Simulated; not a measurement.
# CoCl+ (doublet): trial inputs and their diagnosis

3 inputs are run for CoCl+ (doublet) as typed; the log has to tell whether the result can be used and what must change.

Computed with an electronic-structure code, Gaussian basis. Level: the settings change from run to run.

16 further runs of the same task are left out: 3 for a known fault of the program, 5 that didn't finish, 8 set aside as unsound or not needed. Runs told in other sessions of the task aren't counted.

## (1) The system

The geometry is a PBE0/def2-TZVP stationary point (not a proven minimum) of the parent state, kept for this charge and spin.

2 atoms, charge 1, spin multiplicity 2.

Atoms are counted from 1 here; the program's logs count them from 0.

Bond lengths: Co1–Cl2 2.092 Å.

## (2) Try 1

File in.yaml:

```yaml
crystal:
  periodic: [false, false, false]
  atoms:
    - {symbol: Co, position_ang: [0.000000, 0.000000, 0.000000]}
    - {symbol: Cl, position_ang: [0.000000, 0.000000, 2.092400]}
basis:
  gaussian: {orbitals: def2-SVP}
total_charge: 1
magnetization: {spin_polarized: false, initial_magnetization: 1}
correlation: {method: ccsd_t, frozen_orbitals: {Co: 20}}
```

Command:

```console
dft run in.yaml --threads 1 --pin off --events-out ev --progress --plain --max-ram 2393MiB
```

Output:

```text
Functional definition: HF
  name "HF"
  cite "Fock, Z. Phys. 61, 126 (1930) doi:10.1007/BF01340294"
  parent pbe
  exchange = exact_x
  correlation = 0
Error: "frozen_orbitals" has no count for Cl
```

Wall time 0.03 s (1 thread of Intel Xeon 6975P-C, shared host).

**Diagnosis.** The run was refused. The frozen-orbital counts are incomplete or too large. To mend it, leave frozen_orbitals out, or give each element a count that its core has.

## (3) Try 2

File in.yaml:

```yaml
crystal:
  periodic: [false, false, false]
  atoms:
    - {symbol: Co, position_ang: [0.000000, 0.000000, 0.000000]}
    - {symbol: Cl, position_ang: [0.000000, 0.000000, 2.092400]}
basis:
  gaussian: {orbitals: STO-3G}
total_charge: 1
magnetization: {spin_polarized: false, initial_magnetization: 1}
correlation: {active_space: {window: {electrons: 3, orbitals: 3}, states: [{multiplicity: 3, weights: [1, 1, 1, 1, 1, 1, 1, 1, 1, 1, 1, 1, 1, 1, 1, 1, 1, 1, 1, 1, 1, 1, 1, 1, 1, 1, 1, 1, 1, 1]}]}}
```

The command is unchanged.

Output:

```text
Functional definition: HF
  name "HF"
  cite "Fock, Z. Phys. 61, 126 (1930) doi:10.1007/BF01340294"
  parent pbe
  exchange = exact_x
  correlation = 0
362 factors; integrals over basis functions are off by at most 5.6e-8 eV
mean field evaluation 1: about -49519.7067 eV, gradient 4.8e1 eV
mean field evaluation 2: about -49519.7497 eV, gradient 4.8e1 eV
mean field evaluation 4: about -49519.7292 eV, gradient 4.4e1 eV
mean field evaluation 8: about -49528.0122 eV, gradient 2.5e1 eV
mean field evaluation 16: about -49539.7949 eV, gradient 2.2e-4 eV
mean field evaluation 32: about -49539.8632 eV, gradient 8.5e-4 eV
mean field evaluation 64: about -49537.8405 eV, gradient 1.5e1 eV
mean field evaluation 96: about -49541.2565 eV, gradient 7.6e-2 eV
mean field evaluation 128: about -49541.6093 eV, gradient 3.0e-6 eV
mean field evaluation 160: about -49541.3831 eV, gradient 2.2e0 eV
mean field evaluation 192: about -49539.6219 eV, gradient 1.0e0 eV
mean field evaluation 224: about -49541.5201 eV, gradient 1.8e-4 eV
mean field -49541.60930223 eV, -1820.6205613481 hartree, gradient 3.0e-6 eV, S^2 0.750000; 14 other end points of the search recorded, 0 dependent functions left out
reference -49541.60930223 eV, -1820.6205613481 hartree; 22, 21 occupied and 5, 6 virtual orbitals, 362 factors
Error: 3 electrons in 3 orbitals have no state of multiplicity 3
```

Run time: 1.6 s. Hardware: 1 thread of Intel Xeon 6975P-C, shared host.

What is wrong: The run stopped with an error. The list of states asked for (weights, spin or count) can't be met. To mend it, mend what the message names.

## (4) Try 3

File in.yaml:

```yaml
crystal:
  periodic: [false, false, false]
  atoms:
    - {symbol: Co, position_ang: [0.000000, 0.000000, 0.000000]}
    - {symbol: Cl, position_ang: [0.000000, 0.000000, 2.092400]}
basis:
  gaussian: {orbitals: def2-SVP}
total_charge: 1
magnetization: {spin_polarized: false, initial_magnetization: 1}
correlation: {active_space: {window: {electrons: 3, orbitals: 3}, states: [{multiplicity: 2, weights: [1, 1, 1, 1, 1, 1, 1, 1, 1, 1, 1, 1, 1, 1, 1, 1, 1, 1, 1, 1, 1, 1, 1, 1, 1, 1, 1, 1, 1, 1]}]}}
accuracy: high
```

Same command.

Output:

```text
Functional definition: HF
  name "HF"
  cite "Fock, Z. Phys. 61, 126 (1930) doi:10.1007/BF01340294"
  parent pbe
  exchange = exact_x
  correlation = 0
895 factors; integrals over basis functions are off by at most 4.3e-9 eV
mean field evaluation 1: about -49992.4148 eV, gradient 1.8e2 eV
mean field evaluation 2: about -49992.5202 eV, gradient 1.8e2 eV
mean field evaluation 4: about -50064.9611 eV, gradient 3.2e1 eV
mean field evaluation 8: about -50073.6340 eV, gradient 7.8e0 eV
mean field evaluation 16: about -50074.1336 eV, gradient 6.6e-4 eV
mean field evaluation 32: about -50074.1486 eV, gradient 1.8e0 eV
mean field evaluation 64: about -50075.1232 eV, gradient 2.6e-8 eV
mean field evaluation 96: about -50074.1336 eV, gradient 6.6e-3 eV
mean field evaluation 128: about -50074.6585 eV, gradient 1.2e-8 eV
mean field evaluation 160: about -50074.9993 eV, gradient 2.4e0 eV
mean field evaluation 192: about -50075.1128 eV, gradient 1.6e-1 eV
mean field evaluation 224: about -50075.1230 eV, gradient 3.6e-1 eV
mean field evaluation 256: about -50074.5495 eV, gradient 4.5e0 eV
mean field evaluation 288: about -50074.5082 eV, gradient 1.0e0 eV
mean field evaluation 320: about -50068.7015 eV, gradient 3.5e1 eV
mean field evaluation 352: about -50070.7691 eV, gradient 1.9e1 eV
mean field evaluation 384: about -50074.7735 eV, gradient 4.6e-3 eV
mean field evaluation 416: about -50074.1336 eV, gradient 1.4e-5 eV
mean field -50075.12319007 eV, -1840.2268350977 hartree, gradient 2.6e-8 eV, S^2 0.750000; 23 other end points of the search recorded, 0 dependent functions left out
reference -50075.12319007 eV, -1840.2268350977 hartree; 22, 21 occupied and 27, 28 virtual orbitals, 895 factors
Error: 30 states are sought, and the space of determinants holds 8 states of this symmetry and spin
```

Wall time 6 s (1 thread of Intel Xeon 6975P-C, shared host).

Diagnosis: The run stopped with an error. The list of states asked for (weights, spin or count) can't be met. Cure: mend what the message names.

## (5) How the runs ended

```
try                     level                ended                                                               cause    time
  1  CCSD(T) on ROHF/def2-SVP              refused               the frozen-orbital counts are incomplete or too large  0.03 s
  2        CASSCF(3,3)/STO-3G  stopped by an error  the list of states asked for (weights, spin or count) can't be met   1.6 s
  3      CASSCF(3,3)/def2-SVP  stopped by an error  the list of states asked for (weights, spin or count) can't be met     6 s
```

1 refused, 2 stopped by an error.
